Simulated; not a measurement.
# TiH (P4_2/mmc): check of PAW against all-electron LAPW, by script

How well does PAW follow the all-electron answer for TiH (P4_2/mmc)? Aim: a check of PAW against all-electron LAPW, for TiH (P4_2/mmc), run from a script.

Program: the Python package of the program. The levels of theory stand in the script. These are calculated values, not measurements.

## Step 1: The structure

The structure is tetragonal, space group P4_2/mmc (No. 131). The conventional cell has a = 2.947 Å, b = 2.947 Å, c = 4.568 Å, α = 90.00°, β = 90.00°, γ = 90.00°. Ti (site symmetry mmm) has 4 H at 1.86 Å as nearest neighbours. H (site symmetry -4m2) has 4 Ti at 1.86 Å as nearest neighbours.

Input file tih.vasp:

```text
TiH
1.0
   2.94749285    0.00000000    0.00000000
   0.00000000    2.94749285    0.00000000
   0.00000000    0.00000000    4.56814048
Ti H
2 2
Direct
   0.50000000    0.00000000    0.50000000
   0.00000000    0.50000000    0.00000000
   0.00000000    0.00000000    0.25000000
   0.00000000    0.00000000    0.75000000
```

## Step 2: The script

The input, run_paw_lapw.py:

```python
'''PAW against all-electron LAPW for TiH.'''

import dft as az
from ase.io import read
import numpy as np


def count_gap(report):
    # lowest empty less highest filled band, counting bands; zero where they overlap
    return max(report.get('gap_by_band_count_ev') or 0.0, 0.0)

atoms = read('tih.vasp', format='vasp')
xtal = az.Crystal.from_ase(atoms)

calculation = (
    xtal.calculation()
    .functional(az.Functional.PBESOL)
    .kpoints(9, 9, 6)  # the mesh must be finer for metals
    .occupations(az.OccupationsMethod.COLD, width=0.05)  # smearing steadies the SCF of a metal
    .stress()  # GPa
    .forces()  # eV per angstrom
    .band_table()
)
variants = {
    'PAW': calculation.pseudopotentials('paw'),
    'LAPW': calculation.pseudopotentials('all_electron', lapw=True),
}
# totals differ by the cores that each treatment holds, so compare what does not depend on them
rows = []
for label, variant in variants.items():
    summary = variant.run(threads=1).report
    levels = np.array(summary['eigenvalues_ev'][0]) - summary['fermi_energy_ev']
    print(label, 'levels at the first k-point near E_F:', np.round(levels[np.abs(levels) < 5], 3))
    rows.append((label, summary['n_electrons'], np.trace(summary['stress_gpa']) / 3, float(np.abs(summary['forces_ev_ang']).max()), count_gap(summary)))
print('     treatment  electrons in bands           P GPa  max force component eV/A  gap by band count eV')
for row in rows:
    print(f'{str(row[0]):>14s}  {row[1]:18.1f}  {row[2]:14.3f}  {row[3]:24.4f}  {row[4]:20.3f}')
```

## Step 3: The input behind the calls

The package turns the script's settings into the engine's input (first run):

```yaml
crystal:
  lattice:
    - [2.94749285, 0.0, 0.0]
    - [0.0, 2.94749285, 0.0]
    - [0.0, 0.0, 4.56814048]
  atoms:
    - { symbol: Ti, position: [0.5, 0.0, 0.5] }
    - { symbol: Ti, position: [0.0, 0.5, 0.0] }
    - { symbol: H, position: [0.0, 0.0, 0.25] }
    - { symbol: H, position: [0.0, 0.0, 0.75] }
kpoints:
  mp_grid:
    grid: [9, 9, 6]
hamiltonian:
  xc: pbesol
  pseudopotentials:
    kind: paw
scf:
  occupations:
    method: cold
    width: 0.05
output:
  forces: true
  stress: true
  eigenvalues: true
```

## Step 4: Launch

Launch:

```
python run_paw_lapw.py
```

Log:

```text
DeckWarning: basis.ecutwfc = 420 eV, auto-derived from the records' recommended cutoffs: set by Ti (normal level)
PAW levels at the first k-point near E_F: [-3.783 -2.701 -2.37   0.027  0.597  0.597  1.594  2.387]
LAPW levels at the first k-point near E_F: [-3.783 -2.701 -2.37   0.027  0.597  0.597  1.594  2.388]
     treatment  electrons in bands           P GPa  max force component eV/A  gap by band count eV
           PAW                26.0          -3.227                    0.0000                 0.000
          LAPW                38.0          -3.236                    0.0000                 0.000
```

(Warnings from the package without file and line.)

Run time: 30 s. Hardware: 1 thread of Arm Neoverse V1, shared host; peak memory 0.62 GiB.

## Step 5: What changed from run to run

The engine's inputs for the other runs:

Run 2, against run 1:

```diff
@@ -17 +17,2 @@
-    kind: paw
+    kind: all_electron
+    lapw: {}
```

## Step 6: Run by run

One row for each of the 2 runs:

```csv
run,potentials,energy (eV/atom),pressure (GPa),SCF cycles,CPU time (s)
1,paw,-1245.1915,-3.23,6,2.3
2,all_electron,-11612.0306,-3.24,8,26
```

Energies are free energies F = E - TS of the smeared occupations. Totals under unlike functionals or potentials can't be compared directly.

## Step 7: Results

| quantity | value |
| --- | --- |
| runs compared | 2 |
| difference in pressure | 0.01 GPa |

What this shows: PAW gives -3.227 GPa and LAPW -3.236 GPa, 0.009 GPa apart. They took 2.3 and 25.8 s of processor time. No spin polarisation was allowed. The computed bands are complete only to about 1.6 eV above the Fermi level. The mesh is modest for a metal, so energies can be off by several to tens of meV an atom and pressures by half a GPa or more; differences at equal mesh fare better. The structure comes from a database of computed cells and needn't be a stable or known phase. Pressure is positive in compression; the treatments may keep other shells as core, so totals and counts of electrons can differ.
